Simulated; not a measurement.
**WO2(001) (P2_1/c bulk, slab 7 Å thick) with one adsorbed NH in a 2 × 1 cell: simulated STM**

The task: relax WO2(001) (P2_1/c bulk, slab 7 Å thick) with one adsorbed NH in a 2 × 1 cell and compute the vacuum tail of its states by energy, as an STM tip samples it, and see how charge moves on adsorption.

Program: an electronic-structure code. Level of theory: DFT PBE, scalar-relativistic, plane waves, PAW. These are calculated values, not measurements.

### 1 The starting structure

It takes space group P1 (No. 1, triclinic). The conventional cell has a = 4.837 Å, b = 6.425 Å, c = 28.925 Å, α = 90.00°, β = 90.00°, γ = 90.00°. O (site symmetry 1) is surrounded by 2 W at 2.10 to 2.13 Å. Around W (site symmetry 1) lie 5 O at 2.04 to 2.13 Å. O (site symmetry 1) is surrounded by 3 W at 2.04 to 2.13 Å. Only part of the 20 independent sites is listed.

Structure file:

```
O W N H
1.0
     6.42511    0.00000    0.00000
     0.00000    4.83701    0.00000
     0.00000    0.00000   28.92514
O W N H
12 6 1 1
Direct
  0.24751 0.69774 0.34572
  0.74751 0.69774 0.34572
  0.24170 0.30226 0.41351
  0.74170 0.30226 0.41351
  0.49481 0.80226 0.42877
  0.99481 0.80226 0.42877
  0.48900 0.19774 0.49655
  0.98900 0.19774 0.49655
  0.24211 0.69774 0.51182
  0.74211 0.69774 0.51182
  0.23630 0.30226 0.57960
  0.73630 0.30226 0.57960
  0.49460 0.50000 0.37961
  0.99460 0.50000 0.37961
  0.24190 0.00000 0.46266
  0.74190 0.00000 0.46266
  0.48920 0.50000 0.54571
  0.98920 0.50000 0.54571
  0.11275 0.40113 0.61971
  0.13304 0.43249 0.65428
```

Slab cut from the bulk at the bulk's listed lattice constants, lower half held.

### 2 Relaxing the atoms

The input, input.yaml:

```yaml
crystal:
  lattice:
    - [6.42511486, 0.0, 0.0]
    - [0.0, 4.837014, 0.0]
    - [0.0, 0.0, 28.9251363951]
  atoms:
    - { symbol: O, position: [0.247509535, 0.697736, 0.3457200638] }
    - { symbol: O, position: [0.747509535, 0.697736, 0.3457200638] }
    - { symbol: W, position: [0.49460241, 0.5, 0.3796125578], spin: 1.0 }
    - { symbol: W, position: [0.99460241, 0.5, 0.3796125578], spin: 1.0 }
    - { symbol: O, position: [0.241695285, 0.302264, 0.4135050433] }
    - { symbol: O, position: [0.741695285, 0.302264, 0.4135050433] }
    - { symbol: O, position: [0.49481074, 0.802264, 0.4287697391] }
    - { symbol: O, position: [0.99481074, 0.802264, 0.4287697391] }
    - { symbol: W, position: [0.241903615, 0.0, 0.4626622331], spin: 1.0 }
    - { symbol: W, position: [0.741903615, 0.0, 0.4626622331], spin: 1.0 }
    - { symbol: O, position: [0.48899649, 0.197736, 0.4965547271] }
    - { symbol: O, position: [0.98899649, 0.197736, 0.4965547271] }
    - { symbol: O, position: [0.24211195, 0.697736, 0.5118194229] }
    - { symbol: O, position: [0.74211195, 0.697736, 0.5118194229] }
    - { symbol: W, position: [0.48920482, 0.5, 0.5457119084], spin: 1.0 }
    - { symbol: W, position: [0.98920482, 0.5, 0.5457119084], spin: 1.0 }
    - { symbol: O, position: [0.236297695, 0.302264, 0.5796044024] }
    - { symbol: O, position: [0.736297695, 0.302264, 0.5796044024] }
    - { symbol: "N", position: [0.1127512575, 0.401132, 0.6197079298], spin: 2.0 }
    - { symbol: H, position: [0.1330359335, 0.4324948985, 0.6542799362] }
basis:
  ecutwfc: 600.0
  fft_grid_basis: typed
kpoints:
  mp_grid: { grid: [4, 5, 1] }
hamiltonian:
  xc: pbe
  pseudopotentials: { kind: paw }
scf:
  occupations: { method: gaussian, width: 0.05 }
output:
  forces: true
  eigenvalues: true
  populations: true
efield:
  axis: 3
  dipole_correction: true
  ramp_width: 0.04
magnetization:
  spin_polarized: true
relax:
  adjacent_minimum: "off"
  f_tol: 0.04
  max_steps: 40
  constraints: [{ sites: [0, 1, 2, 3, 4, 5, 6, 7] }]
```

Command:

```console
dft run input.yaml --threads 4 --pin off --max-ram 8847MiB --backend cpu --events-out ev --progress --plain --runs-dir out
```

The program printed:

```text
Warning: RAYON_NUM_THREADS=4 ignored (pool sized by the plan → 4); use --threads N
Engine: dft, x86_64-unknown-linux-gnu
Pseudopotentials: kind: paw
Pseudopotential: O, paw, valence charge 6, recommended cutoff 420 eV (normal), O.paw
Pseudopotential: W, paw, valence charge 14, recommended cutoff 420 eV (normal), W.paw
Pseudopotential: N, paw, valence charge 5, recommended cutoff 420 eV (normal), N.paw
Pseudopotential: H, paw, valence charge 1, recommended cutoff 420 eV (normal), H.paw
Functional definition: PBE
  parameter kappa = 0.804
  parameter beta = 0.06672455060314922
  exchange = pbe_x(kappa = kappa, mu = beta*pi^2/3)
  correlation = pbe_c(beta = beta)
Crystal: 20 atoms, lattice volume = 898.946 Å³
Basis set: ecut = 600 eV, 29993 PW (Γ), exchange–correlation on 108×80×480 points (8 copies of the dense FFT grid, shifted against one another)
Bands: 105, of which v1, the nominal top of the filled ones, is band 81 counted from 1 (80 counted from 0)
Symmetry: 1 space group operations
k-points: 11 of 20 (time reversal used)
Non-local potential: O, projectors of the file, l = 0: 2, l = 1: 2, l = 2: 1
Non-local potential: W, projectors of the file, l = 0: 3, l = 1: 2, l = 2: 2, l = 3: 1
Non-local potential: N, projectors of the file, l = 0: 2, l = 1: 2, l = 2: 1
Non-local potential: H, projectors of the file, l = 0: 2, l = 1: 1
PAW form: soft (Blöchl's): semilocal exchange-correlation on the pseudo side does not see the compensation charge
PAW one-centre angular grid: O, 110 points (default); XC on 64 Gauss nodes
PAW one-centre angular grid: W, 590 points (default); XC on 64 Gauss nodes
PAW one-centre angular grid: N, 110 points (default); XC on 64 Gauss nodes
PAW one-centre angular grid: H, 110 points (default); XC on 64 Gauss nodes
Initial density: superposition of atomic densities (neutral atoms: chi_scale 0, normalization atom)
Starting moments: Σ|m| = 8 μB on 7 of 20 sites
Initial wavefunctions: pseudopotential atomic-orbital guess
Functional: x = pbe(κ = 0.804, μ = 0.2195149727645171), c = pbe(β = 0.06672455060314922)
SCF iter   1: F=—  HF=-69518.241074 eV  |F-HF|=—  |Δ(HF+E_count)|=         —  Δρ=4.29e-2 (↑4.29e-2 ↓4.26e-2)  dr2=7.48e1  dr2_m=8.46e-1  M=6.660 μB ∫|m|=6.821 μB  β_m=1.00  ethr=3.10e-3  p=-0.000 e·Å  D=-7.80e-8 V/Å  ΔV_dip=0.00 eV  dr2_dipole=1.23e0  V_vac-E_F(+/−)=5.49/5.49 eV  ⟨swp⟩=6.2  Hψ=8822  notcnv=0  defer=3
Mixer restart at iter 1: flushing history
efield: sawtooth ramp at fractional position 0.9800 (placed from the atoms, in the widest stretch of the axis that holds none; the zero of the levels goes with the place), width 0.0400; the density the first Hamiltonian is built on has a dipole p = -0.000 e·Å; the dipole correction subtracts the counter field D = -7.80e-8 V/Å, which shifts the + side's vacuum level by +0.00 eV against the − side's; the planar-averaged density in the ramp window peaks in size at 2.3e-7 e/Å³
preconditioner: auto → LDOS  [metal: Δε(μ)=0.008 eV  Ē_g=11.201 eV  σ=0.050 eV  W_gap=0.09  n_scr=136 (ndim 8)  ℏωp=13.1 eV  f_vac=0.664  D(μ)=19.60/eV (n_scr^D=124)]
spin=Collinear: LDOS preconditioning applied to the charge; magnetization (m = ρ↑ − ρ↓) channel mixes plain (no charge-response kernel on spin).
SCF iter   2: F=—  HF=-69509.952539 eV  |F-HF|=—  |Δ(HF+E_count)|=    8.29e0  Δρ=2.64e-2 (↑2.64e-2 ↓2.64e-2)  dr2=3.23e1  dr2_m=9.50e-2  M=6.778 μB ∫|m|=6.911 μB  β_m=0.50  ethr=3.10e-3  p=0.070 e·Å  D=1.41e-2 V/Å  ΔV_dip=-0.41 eV  dr2_dipole=6.23e-1  V_vac-E_F(+/−)=4.74/5.15 eV  ⟨swp⟩=2.6  Hψ=4159  notcnv=0  defer=295
density mixer auto → msr1: a metal under ldos (density of states about μ 1.79 of a free-electron gas's, 136 screened modes)
SCF iter   3: F=—  HF=-69504.961959 eV  |F-HF|=—  |Δ(HF+E_count)|=    4.99e0  Δρ=1.05e-2 (↑1.00e-2 ↓1.05e-2)  dr2=2.45e0  dr2_m=3.79e-1  M=6.697 μB ∫|m|=6.867 μB  β_m=0.72  ethr=3.10e-3  p=0.180 e·Å  D=3.62e-2 V/Å  ΔV_dip=-1.05 eV  dr2_dipole=2.84e-3  V_vac-E_F(+/−)=3.61/4.66 eV  ⟨swp⟩=3.0  Hψ=4358  notcnv=0  defer=292
[... 39 lines left out ...]
--- Per-component energies (eV) ---
  E_band       = -3317.960724
  E_kinetic    = 4899.098000
  E_local      = -212334.298612  (includes V_loc(G=0)·N_el)
  E_nonlocal   = 630.373335
  E_hartree    = 103645.321528
  E_xc         = -2529.486087
  E_vxc        = -2614.506519  (∫ρ·V_xc dr)
  E_paw        = -53395.758438  (= ΣΔE_a)
  E_vpaw       = -1193.686716  (= ΣTr[D̂ρ^β])
  E_aug_tail   = 0.007059  (compensation charges beyond the density's cutoff)
  E_efield     = 0.002010  (sawtooth field / dipole correction)
  E_vefield    = 4.413676  (∫n·V_field dr)
  E_ewald      = 89574.929625
  E_smearing   = -0.009021  (= −TS)
  E_closure    = 0.000000  (closes the sum)
  Σ components = -69509.820600   (vs F -69509.820600, Δ=0.00e0)
--- Forces (eV/Å), atoms counted from 1 ---
  atom   1  O     -0.12961068    -2.70458845     1.70440654
  atom   2  O      0.13425312    -2.71383185     1.80305945
  atom   3  W     -0.23654503     4.33044181     0.24812517
  atom   4  W      0.08335368     3.60523265    -0.59974409
  atom   5  O      0.16394188    -0.38747545    -0.26343213
  atom   6  O     -0.12573250     0.07118919    -0.88988196
  atom   7  O      0.28335812    -0.09369073    -0.30591877
  atom   8  O     -0.16022903    -2.07966160    -1.66620436
  atom   9  W     -0.00972146    -0.02354562    -0.01570285
  atom  10  W     -0.02526385    -0.02447796    -0.03507669
  atom  11  O     -0.00259188    -0.02561010    -0.01350542
  atom  12  O      0.01874991     0.02029710     0.02439898
  atom  13  O     -0.00262474    -0.00536386    -0.00288581
  atom  14  O      0.02174705     0.01587285    -0.00028652
  atom  15  W     -0.01833595     0.03247697     0.01699598
  atom  16  W     -0.00805854     0.01297599     0.00821402
  atom  17  O      0.01623107    -0.02466466    -0.01694687
  atom  18  O      0.00964122    -0.01898181    -0.00133264
  atom  19  N     -0.01718233    -0.00395032     0.00042826
  atom  20  H      0.00463649     0.01739845     0.00526338
  max |Σ_I F_I| component: 4.26e-5 eV/Å
--- Band table (eV; the first three rows and the last of 22) ---
[... 4 lines left out ...]
--- Relaxed structure (28 steps of the walk, 25 accepted, 0 SCFs on fresh bases) ---
  F+E_penalty+E_count = -69509.82059973 eV   max|allowed force component| = 3.508e-2 eV/Å
  atoms:
    - { symbol: O, position: [0.247509535, 0.697736, 0.3457200638] }
    - { symbol: O, position: [0.747509535, 0.697736, 0.3457200638] }
    - { symbol: W, position: [0.49460241, 0.5, 0.3796125578] }
    - { symbol: W, position: [0.99460241, 0.5, 0.3796125578] }
    - { symbol: O, position: [0.24169528500000004, 0.302264, 0.4135050433] }
    - { symbol: O, position: [0.741695285, 0.302264, 0.4135050433] }
    - { symbol: O, position: [0.4948107400000001, 0.802264, 0.4287697391] }
    - { symbol: O, position: [0.9948107400000001, 0.802264, 0.4287697391] }
    - { symbol: W, position: [0.20879387825957715, 0.011925951514757305, 0.4636082738753869] }
    - { symbol: W, position: [0.7690566999608897, 0.008120019356059636, 0.4603881732754812] }
    - { symbol: O, position: [0.4881512694949032, 0.19952212259671628, 0.4916661161838176] }
    - { symbol: O, position: [0.9827908955695495, 0.22513328375008607, 0.49895975639399515] }
    - { symbol: O, position: [0.2761408889966724, 0.7334763301111811, 0.5089241106184876] }
    - { symbol: O, position: [0.7277245091275857, 0.7162223034108658, 0.508440620502312] }
    - { symbol: W, position: [0.4962137485013816, 0.49338785892296366, 0.53502082305369] }
    - { symbol: W, position: [0.9174968797094891, 0.48288034551453374, 0.5489546154867464] }
    - { symbol: O, position: [0.2125604859136144, 0.3517337363187868, 0.5710664498956103] }
    - { symbol: O, position: [0.6756040635691312, 0.40519596415023723, 0.5880197193102312] }
    - { symbol: N, position: [0.11562322395422268, 0.5562143784055421, 0.6020803761037277] }
    - { symbol: H, position: [0.08250639910232255, 0.4417618634035249, 0.6313280505427058] }
--- Löwdin populations: 20 sites ---
  site symbol       q [e]    m [muB]
     0      O      6.6824     0.0794
     1      O      6.6821     0.0664
     2      W     12.5251     1.4961
     3      W     12.5757     1.3264
     4      O      6.6858    -0.0175
     5      O      6.6672    -0.0262
     6      O      6.6741     0.0101
     7      O      6.5214    -0.0313
     8      W     12.6106    -0.0918
     9      W     12.6811    -0.2431
    10      O      6.6349    -0.0014
    11      O      6.5867    -0.0094
    12      O      6.6414     0.0264
    13      O      6.5870     0.0070
    14      W     12.5689    -0.4902
    15      W     12.7014     0.6472
    16      O      6.4344     0.0104
    17      O      6.6065     0.0057
    18      N      5.4050     0.0064
    19      H      0.6725     0.0082
  spilling = 0.005282 (of n_electrons = 162.000000)
```

Wall time 20 min (4 threads of AMD EPYC 9R45 (Zen 5), shared host); peak memory 4.9 GiB.

Step by step:

```
step  energy from step 1 (eV/cell)  largest force component (eV/Å)
   1                        0.0000                          4.2644
   2                       -2.0525                          2.0105
   3                       -2.6296                          2.0049
   4                       -2.9824                          1.8564
   5                       -3.2687                          1.6043
   6                       -3.4848                          1.5653
   7                       -3.5900                          1.3911
   8                       -3.7032                          1.0337
   9                       -3.7521                          0.7319
  10                       -3.7908                          0.8623
  11                       -3.8204                          0.2441
  12                       -3.7977                          0.3781
  13                       -3.8335                          0.1028
  14                       -3.8352                          0.0899
  15                       -3.8369                          0.0707
  16                       -3.8379                          0.0742
  17                       -3.8399                          0.0743
  18                       -3.8349                          0.2734
  19                       -3.8464                          0.0985
  20                       -3.8593                          0.2191
  21                       -3.8896                          0.5137
  22                       -3.9352                          0.1930
  23                       -3.9476                          0.1316
  24                       -3.9402                          0.2687
  25                       -3.9534                          0.0797
  26                       -3.9584                          0.0686
  27                       -3.9594                          0.0350
  28                       -3.9594                          0.0351
```

Step 1 is the start. Steps 12, 18, 24 were tried and not accepted.

A dipole layer in the vacuum cancels the field that periodic copies would set up if the slab's two faces differ.

Atoms 1, 2, 3, 4, 5, 6, 7, 8 (counted from 1; the input counts from 0) are held at their places.

From the log: work function 4.06 eV (top face), 4.88 eV (bottom face); dipole along +c 0.141 e·Å per cell.

(Part 1 of 4 ends here.)
